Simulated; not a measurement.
**Molecular dynamics of Ce$_{8}$Mg$_{3}$Si$_{8}$, charge -2**

input.yaml

```yaml
crystal:
  lattice:
    - [7.532196, 0.0, 0.0]
    - [0.0, 7.532196, 0.0]
    - [0.0, 0.0, 8.861546]
  atoms:
    - { symbol: Ce, position: [0.20822836, 0.69808824, 0.2712929] }
    - { symbol: Ce, position: [0.3216706, 0.20067483, 0.27126629] }
    - { symbol: Ce, position: [0.68475877, 0.80475935, 0.27376272] }
    - { symbol: Ce, position: [0.808474, 0.2737486, 0.27731136] }
    - { symbol: Mg, position: [-0.00373065, -0.00940309, -0.00491261] }
    - { symbol: Mg, position: [0.49570157, 0.48180435, 0.00389652] }
    - { symbol: Si, position: [0.40190645, 0.91198905, 0.01124406] }
    - { symbol: Si, position: [0.12401259, 0.39015595, -0.01296354] }
    - { symbol: Si, position: [0.88280085, 0.6047319, -0.00341492] }
    - { symbol: Si, position: [0.61389539, 0.12694042, -0.00742128] }
    - { symbol: Ce, position: [0.18721035, 0.7238439, 0.72063647] }
    - { symbol: Ce, position: [0.30573074, 0.19498467, 0.7290614] }
    - { symbol: Ce, position: [0.67998012, 0.7895799, 0.73600661] }
    - { symbol: Ce, position: [0.79211703, 0.31307269, 0.73371609] }
    - { symbol: Mg, position: [0.47190099, 0.53040487, 0.49710158] }
    - { symbol: Si, position: [0.43032227, 0.89683412, 0.47055366] }
    - { symbol: Si, position: [0.11340568, 0.3678185, 0.48993973] }
    - { symbol: Si, position: [0.89244183, 0.60435442, 0.49381493] }
    - { symbol: Si, position: [0.63150054, 0.10097259, 0.49650942] }
total_charge: -2
basis:
  ecutwfc: 420.0
kpoints:
  mp_grid: { grid: [1, 1, 1] }
hamiltonian:
  xc: pbe
scf:
  occupations: { method: fermi_dirac, width: 0.05 }
  lower_state_search: "off"
md:
  timestep: 2
  n_steps: 290
  ensemble: nve
  temperature: 1440.0
  initial_velocities: maxwell_boltzmann
  seed: 822018
```

Launched with:

```bash
$ dft run input.yaml --threads 1 --pin off --max-ram 3072MiB --backend cpu --events-out ev --progress --plain --runs-dir out
```

It goes on from the last frame of an earlier run, with new velocities.

Output, in part (step lines):

```
md step     0: t =     0.00 fs  T =  1440.0 K  F+E_penalty+E_count = -63451.21162506 eV  E_kin = 3.350419 eV  conserved = -63447.86120588 eV  (18 SCF iters)
md step     1: t =     2.00 fs  T =  1467.0 K  F+E_penalty+E_count = -63451.27500891 eV  E_kin = 3.413233 eV  conserved = -63447.86177559 eV  (12 SCF iters)
md step     2: t =     4.00 fs  T =  1489.9 K  F+E_penalty+E_count = -63451.32869338 eV  E_kin = 3.466462 eV  conserved = -63447.86223158 eV  (12 SCF iters)
md step     3: t =     6.00 fs  T =  1505.6 K  F+E_penalty+E_count = -63451.36550682 eV  E_kin = 3.502965 eV  conserved = -63447.86254202 eV  (12 SCF iters)
md step     4: t =     8.00 fs  T =  1512.0 K  F+E_penalty+E_count = -63451.38054922 eV  E_kin = 3.517847 eV  conserved = -63447.86270258 eV  (11 SCF iters)
md step     5: t =    10.00 fs  T =  1508.0 K  F+E_penalty+E_count = -63451.37130259 eV  E_kin = 3.508584 eV  conserved = -63447.86271886 eV  (6 SCF iters)
md step     6: t =    12.00 fs  T =  1493.5 K  F+E_penalty+E_count = -63451.33754574 eV  E_kin = 3.474945 eV  conserved = -63447.86260045 eV  (5 SCF iters)
md step     7: t =    14.00 fs  T =  1469.4 K  F+E_penalty+E_count = -63451.28117726 eV  E_kin = 3.418813 eV  conserved = -63447.86236453 eV  (5 SCF iters)
[... lines left out ...]
md step   290: t =   580.00 fs  T =  1430.0 K  F+E_penalty+E_count = -63451.18825446 eV  E_kin = 3.327104 eV  conserved = -63447.86115012 eV  (13 SCF iters)
```

The steps, from the saved trajectory:

```
time (fs)  T (K)  potential energy less start (eV)  conserved less start (meV/atom)
      0.0   1440                             0.000                             0.00
     18.0   1399                             0.095                            -0.02
     36.0   1111                             0.767                             0.05
     54.0   1193                             0.574                             0.02
     72.0   1319                             0.282                             0.00
     90.0   1282                             0.368                             0.02
    108.0   1102                             0.785                            -0.01
    126.0    728                             1.658                             0.09
    144.0    868                             1.331                             0.03
    162.0   1053                             0.900                            -0.01
    180.0    996                             1.035                             0.04
    198.0   1012                             0.997                             0.03
    216.0   1019                             0.980                             0.06
    234.0   1265                             0.408                             0.02
    252.0   1451                            -0.026                             0.00
    270.0   1321                             0.278                             0.07
    288.0   1398                             0.096                            -0.07
    306.0   1094                             0.807                             0.06
    324.0   1046                             0.918                             0.03
    342.0   1057                             0.892                             0.02
    360.0   1067                             0.868                            -0.05
    378.0    928                             1.192                             0.09
    396.0   1147                             0.682                            -0.01
    414.0   1150                             0.676                            -0.01
    432.0    882                             1.300                             0.09
    450.0   1030                             0.955                             0.01
    468.0   1129                             0.724                             0.01
    486.0   1163                             0.644                             0.01
    504.0   1088                             0.820                             0.02
    522.0    969                             1.098                             0.08
    540.0   1244                             0.456                             0.00
    558.0   1390                             0.118                             0.03
    576.0   1437                             0.006                             0.01
```

All steps were run. The conserved energy stayed within 0.1 meV per atom of its start (net change 0.0029 meV per atom), so the integration is sound. A run of 0.58 ps of so small a system gives no equilibrium averages. Limits of this set-up: coarse k mesh, magnetic elements without spin, charged cell in a uniform background, uncorrected.

Mean squared displacements from the first frame to the last, about the centre of mass: Ce 0.13 Å², Mg 0.10 Å², Si 0.11 Å².

Last frame:

```xyz
19
Lattice="7.5322 0.0000 0.0000 0.0000 7.5322 0.0000 0.0000 0.0000 8.8615" Properties=species:S:1:pos:R:3
Ce 1.526 5.443 2.279
Ce 2.167 1.581 2.149
Ce 5.152 6.254 2.237
Ce 6.030 2.352 2.207
Mg 0.137 -0.066 0.047
Mg 3.541 3.899 0.190
Si 2.748 6.568 -0.074
Si 0.869 3.125 0.380
Si 6.617 4.489 -0.173
Si 4.597 0.979 0.152
Ce 1.296 4.873 6.690
Ce 2.517 1.357 6.494
Ce 5.073 5.974 6.680
Ce 6.294 2.285 6.586
Mg 3.875 3.916 4.283
Si 2.992 6.615 4.515
Si 0.964 2.816 4.409
Si 6.780 4.542 4.503
Si 4.910 0.849 4.558
```

Time of the run: 17 min on 1 thread of Arm Neoverse V2 (shared host), peak memory 0.6 GiB.
